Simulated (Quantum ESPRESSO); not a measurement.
# MnCo (Pm-3m) in Quantum ESPRESSO: a series of runs, part 3 of 3

Quantum ESPRESSO 7.5.

**5. Single point, PBEsol, collinear spin, ferrimagnetic start**

Contents of pw.in:

```
&CONTROL
  calculation = 'scf'
  prefix = 'pwscf'
  outdir = './tmp'
  pseudo_dir = './pseudo'
  tprnfor = .true.
  tstress = .true.
  disk_io = 'nowf'
/
&SYSTEM
  ibrav = 0
  nat = 2
  ntyp = 2
  ecutwfc = 56
  ecutrho = 448
  nbnd = 27
  occupations = 'smearing'
  smearing = 'fd'
  degauss = 0.00367493
  nspin = 2
  starting_magnetization(1) = 0.1176
  starting_magnetization(2) = -0.1333
/
&ELECTRONS
  conv_thr = 4d-10
  electron_maxstep = 120
  mixing_beta = 0.3
/
ATOMIC_SPECIES
Co    58.9332 co_pbesol_v1.2.uspp.F.UPF
Mn    54.9380 mn_pbesol_v1.5.uspp.F.UPF
CELL_PARAMETERS angstrom
   2.8536000000    0.0000000000    0.0000000000
   0.0000000000    2.8536000000    0.0000000000
   0.0000000000    0.0000000000    2.8536000000
ATOMIC_POSITIONS angstrom
Co     1.4268000000    1.4268000000    1.4268000000
Mn     0.0000000000    0.0000000000    0.0000000000
K_POINTS automatic
9 9 9 0 0 0
```

Potentials or basis: GBRV 1.5 PBEsol.

Run with:

```
OMP_NUM_THREADS=1 mpirun -n 2 pw.x -nk 2 -in pw.in > pw.out
```

pw.out:

```text
This program is part of the open-source Quantum ESPRESSO suite
     for quantum simulation of materials; please cite
[... 13 lines left out ...]
     --------------------
     sticks:   dense  smooth     PW     G-vecs:    dense   smooth      PW
     Sum        1041     517    161                25173     8829    1551

     Using Slab Decomposition

     bravais-lattice index     =            0
     lattice parameter (alat)  =       5.3925  a.u.
     unit-cell volume          =     156.8108 (a.u.)^3
     number of atoms/cell      =            2
     number of atomic types    =            2
     number of electrons       =        32.00
     number of Kohn-Sham states=           27
     kinetic-energy cutoff     =      56.0000  Ry
     charge density cutoff     =     448.0000  Ry
     scf convergence threshold =      4.0E-10
     mixing beta               =       0.3000
     number of iterations used =            8  plain     mixing
     Exchange-correlation= SLA  PW   PSX  PSC
                           (   1   4  10   8   0   0   0)

     celldm(1)=   5.392522  celldm(2)=   0.000000  celldm(3)=   0.000000
     celldm(4)=   0.000000  celldm(5)=   0.000000  celldm(6)=   0.000000

     crystal axes: (cart. coord. in units of alat)
               a(1) = (   1.000000   0.000000   0.000000 )
               a(2) = (   0.000000   1.000000   0.000000 )
               a(3) = (   0.000000   0.000000   1.000000 )

     reciprocal axes: (cart. coord. in units 2 pi/alat)
               b(1) = (  1.000000  0.000000  0.000000 )
               b(2) = (  0.000000  1.000000  0.000000 )
               b(3) = (  0.000000  0.000000  1.000000 )

     PseudoPot. # 1 for Co read from file:
     co_pbesol_v1.2.uspp.F.UPF
     Pseudo is Ultrasoft + core correction, Zval = 17.0
     Generated by new atomic code, or converted to UPF format
     Using radial grid of  863 points,  6 beta functions with:
                l(1) =   0
                l(2) =   0
                l(3) =   1
                l(4) =   1
                l(5) =   2
                l(6) =   2
     Q(r) pseudized with  8 coefficients,  rinner =    1.200   1.200   1.200
                                                       1.200   1.200

     PseudoPot. # 2 for Mn read from file:
     mn_pbesol_v1.5.uspp.F.UPF
     Pseudo is Ultrasoft + core correction, Zval = 15.0
     Generated by new atomic code, or converted to UPF format
     Using radial grid of  859 points,  6 beta functions with:
[... 33 lines left out ...]
        k(    6) = (   0.0000000   0.1111111   0.1111111), wk =   0.0164609
[... 27 lines left out ...]
        k(   34) = (   0.3333333   0.4444444   0.4444444), wk =   0.0329218
        k(   35) = (   0.4444444   0.4444444   0.4444444), wk =   0.0109739

     Dense  grid:    25173 G-vectors     FFT dimensions: (  40,  40,  40)

     Smooth grid:     8829 G-vectors     FFT dimensions: (  25,  25,  25)

     Check: negative core charge=   -0.000043
     Generating pointlists ...
     new r_m :   0.3572 (alat units)  1.9264 (a.u.) for type    1
     new r_m :   0.3572 (alat units)  1.9264 (a.u.) for type    2

     Initial potential from superposition of free atoms

     starting charge      30.4999, renormalised to      32.0000
     Starting wfcs are   26 randomized atomic wfcs +    1 random wfcs

     Self-consistent Calculation

     iteration #  1     ecut=    56.00 Ry     beta= 0.30
     Davidson diagonalization with overlap
     ethr =  1.00E-02,  avg # of iterations =  4.7

     total energy              =    -505.63908326 Ry
     estimated scf accuracy    <      12.10710007 Ry
[... 224 lines left out ...]
     iteration # 24     ecut=    56.00 Ry     beta= 0.30
     Davidson diagonalization with overlap
     ethr =  2.31E-12,  avg # of iterations =  2.0

     Magnetic moment per site  (integrated on atomic sphere of radius R)
     atom   1 (R=0.357)  charge= 15.5662  magn=  1.0599
     atom   2 (R=0.357)  charge= 13.2436  magn= -1.1987

     End of self-consistent calculation

 ------ SPIN UP ------------

          k = 0.0000 0.0000 0.0000 (  1141 PWs)   bands (ev):

   -77.8274 -60.6332 -41.2071 -41.2071 -41.2071 -29.4748 -29.4748 -29.4748
     9.1964  13.3850  13.3850  15.7158  15.7158  15.7158  17.6864  17.6864
    19.0738  19.0738  19.0738  27.2660  27.2660  27.2660  33.3886  33.3886
    38.1191  41.5545  41.5545
[... 234 lines left out ...]
   -77.8191 -60.6070 -41.2368 -41.2366 -41.2366 -29.5587 -29.5587 -29.5584
    14.3774  14.4745  14.4745  15.3553  15.3749  15.3749  16.7001  16.7001
    19.0458  19.0458  24.0969  25.4942  25.4942  26.7335  27.6596  27.6596
    28.6735  30.6734  51.9047

 ------ SPIN DOWN ----------

          k = 0.0000 0.0000 0.0000 (  1141 PWs)   bands (ev):

   -76.4765 -62.0046 -39.9082 -39.9082 -39.9082 -30.8135 -30.8135 -30.8135
     9.1064  13.5558  13.5558  16.0248  16.0248  16.0248  17.6945  17.6945
    18.5310  18.5310  18.5310  27.1598  27.1598  27.1598  33.3301  33.3301
    38.0575  41.4320  41.4320
[... 234 lines left out ...]
   -76.4678 -61.9797 -39.9395 -39.9392 -39.9392 -30.8934 -30.8934 -30.8930
    14.4812  14.6254  14.6254  15.1457  15.1751  15.1751  17.9092  17.9092
    17.9430  17.9430  23.9428  25.3612  25.3612  26.8756  27.4723  27.4723
    28.5990  30.1761  51.7747

     the Fermi energy is    17.7220 ev

!    total energy              =    -509.28373186 Ry
     estimated scf accuracy    <          3.9E-10 Ry
     smearing contrib. (-TS)   =      -0.00383552 Ry
     internal energy E=F+TS    =    -509.27989634 Ry

     The total energy is F=E-TS. E is the sum of the following terms:
     one-electron contribution =    -246.00595936 Ry
     hartree contribution      =     141.47300011 Ry
     xc contribution           =     -58.46034119 Ry
     ewald contribution        =    -346.28659590 Ry

     total magnetization       =    -0.21 Bohr mag/cell
     absolute magnetization    =     2.36 Bohr mag/cell

     convergence has been achieved in  24 iterations

     Forces acting on atoms (cartesian axes, Ry/au):

     atom    1 type  1   force =     0.00000000    0.00000000    0.00000000
     atom    2 type  2   force =     0.00000000    0.00000000    0.00000000

     Total force =     0.000000     Total SCF correction =     0.000000

     Computing stress (Cartesian axis) and pressure

          total   stress  (Ry/bohr**3)                   (kbar)     P=     -197.39
  -0.00134185   0.00000000   0.00000000         -197.39        0.00        0.00
   0.00000000  -0.00134185   0.00000000            0.00     -197.39        0.00
   0.00000000   0.00000000  -0.00134185            0.00        0.00     -197.39

=------------------------------------------------------------------------------=
   JOB DONE.
=------------------------------------------------------------------------------=
```

Run time: 27 s. Hardware: 2 MPI ranks of Intel Xeon Platinum 8375C at 2.90GHz (Ice Lake), shared host; peak memory 0.22 GiB.

Results:

- Free energy: -6929.1582 eV
- Pressure: -19.7 GPa
- Band gap on the k mesh: none (metal or under the smearing width)
- Net moment: -0.21 μB per cell
- Absolute moment: 2.36 μB per cell
- Site moments: Co +1.06; Mn -1.20 μB
- Valence electrons inside the program's atomic spheres: Co 15.57; Mn 13.24

Levels at points of the mesh, in eV from the Fermi level:
Spin up:
```csv
k point,band 14,band 15,band 16,band 17,band 18,band 19
"(0.00, 0.00, 0.00)",-2.01,-0.04,-0.04,1.35,1.35,1.35
```
Spin down:
```tsv
k point	band 13	band 14	band 15	band 16	band 17	band 18	band 19	band 20
(0.00, 0.00, 0.00)	-1.70	-1.70	-0.03	-0.03	0.81	0.81	0.81	9.44
```

**6. Single point, PBEsol, collinear spin, random start**

Changes to pw.in since step 5:

```diff
@@ -7,3 +7,3 @@
   tstress = .true.
-  disk_io = 'nowf'
+  disk_io = 'low'
 /
@@ -20,4 +20,4 @@
   nspin = 2
-  starting_magnetization(1) = 0.1176
-  starting_magnetization(2) = -0.1333
+  starting_magnetization(1) = -0.1124
+  starting_magnetization(2) = 0.078
 /
```

Contents of pp_density.in:

```
&INPUTPP
  prefix = 'pwscf'
  outdir = './tmp'
  filplot = 'density.dat'
  plot_num = 0
/
&PLOT
  nfile = 1
  filepp(1) = 'density.dat'
  iflag = 3
  output_format = 6
  fileout = 'density.cube'
/
```

Contents of pp_potential.in:

```
&INPUTPP
  prefix = 'pwscf'
  outdir = './tmp'
  filplot = 'potential.dat'
  plot_num = 11
/
&PLOT
  nfile = 1
  filepp(1) = 'potential.dat'
  iflag = 3
  output_format = 6
  fileout = 'potential.cube'
/
```

Contents of pp_spin.in:

```
&INPUTPP
  prefix = 'pwscf'
  outdir = './tmp'
  filplot = 'spin.dat'
  plot_num = 6
/
&PLOT
  nfile = 1
  filepp(1) = 'spin.dat'
  iflag = 3
  output_format = 6
  fileout = 'spin.cube'
/
```

Potentials or basis: GBRV 1.5 PBEsol.

Run with:

```
OMP_NUM_THREADS=1 mpirun -n 2 pw.x -nk 2 -in pw.in > pw.out
OMP_NUM_THREADS=1 mpirun -n 1 pp.x -in pp_density.in > pp_density.out
OMP_NUM_THREADS=1 mpirun -n 1 pp.x -in pp_potential.in > pp_potential.out
OMP_NUM_THREADS=1 mpirun -n 1 pp.x -in pp_spin.in > pp_spin.out
```

Run time: 43 s. Hardware: 2 MPI ranks of Intel Xeon Platinum 8375C at 2.90GHz (Ice Lake), shared host; peak memory 0.24 GiB.

It converged, with:

| Property | Result |
| --- | --- |
| Free energy | -6929.1582 eV |
| Pressure | -19.7 GPa |
| Band gap on the k mesh | none (metal or under the smearing width) |
| Net moment | 0.21 μB per cell |
| Absolute moment | 2.36 μB per cell |
| Site moments | Co -1.06; Mn +1.20 μB |
| Valence electrons inside the program's atomic spheres | Co 15.57; Mn 13.24 |

Levels at points of the mesh, in eV from the Fermi level:
Spin up:
| k point | band 12 | band 13 | band 14 | band 15 | band 16 | band 17 | band 18 | band 19 | band 20 | band 21 |
| --- | --- | --- | --- | --- | --- | --- | --- | --- | --- | --- |
| (0.00, 0.00, 0.00) | -1.70 | -1.70 | -1.70 | -0.03 | -0.03 | 0.81 | 0.81 | 0.81 | 9.44 | 9.44 |
Spin down:
```
           k point  band 14  band 15  band 16  band 17  band 18  band 19
(0.00, 0.00, 0.00)    -2.01    -0.04    -0.04     1.35     1.35     1.35
```

**7. Overview**

| spin | mixing beta | gap on the mesh (eV) | pressure (GPa) | moment (μB) |
| --- | --- | --- | --- | --- |
| off | 0.5 | none | -26.2 | - |
| collinear, ferromagnetic start | 0.3 | none | -9.8 | 4.04 |
| collinear, antiferromagnetic start | 0.3 | none | -9.8 | 4.04 |
| collinear, ferrimagnetic start | 0.3 | none | -19.7 | 0.21 |
| collinear, random start | 0.3 | none | -19.7 | 0.21 |

Alike in all rows: task single point; level PBEsol; potentials or basis GBRV 1.5 PBEsol; cell as given; k mesh 9 × 9 × 9; cutoff (eV) 762; smearing fermi-dirac 0.05 eV.

Every run on the cell as given and a fine mesh finds a metal.

Absolute energies hang on the potentials; compare differences alone.
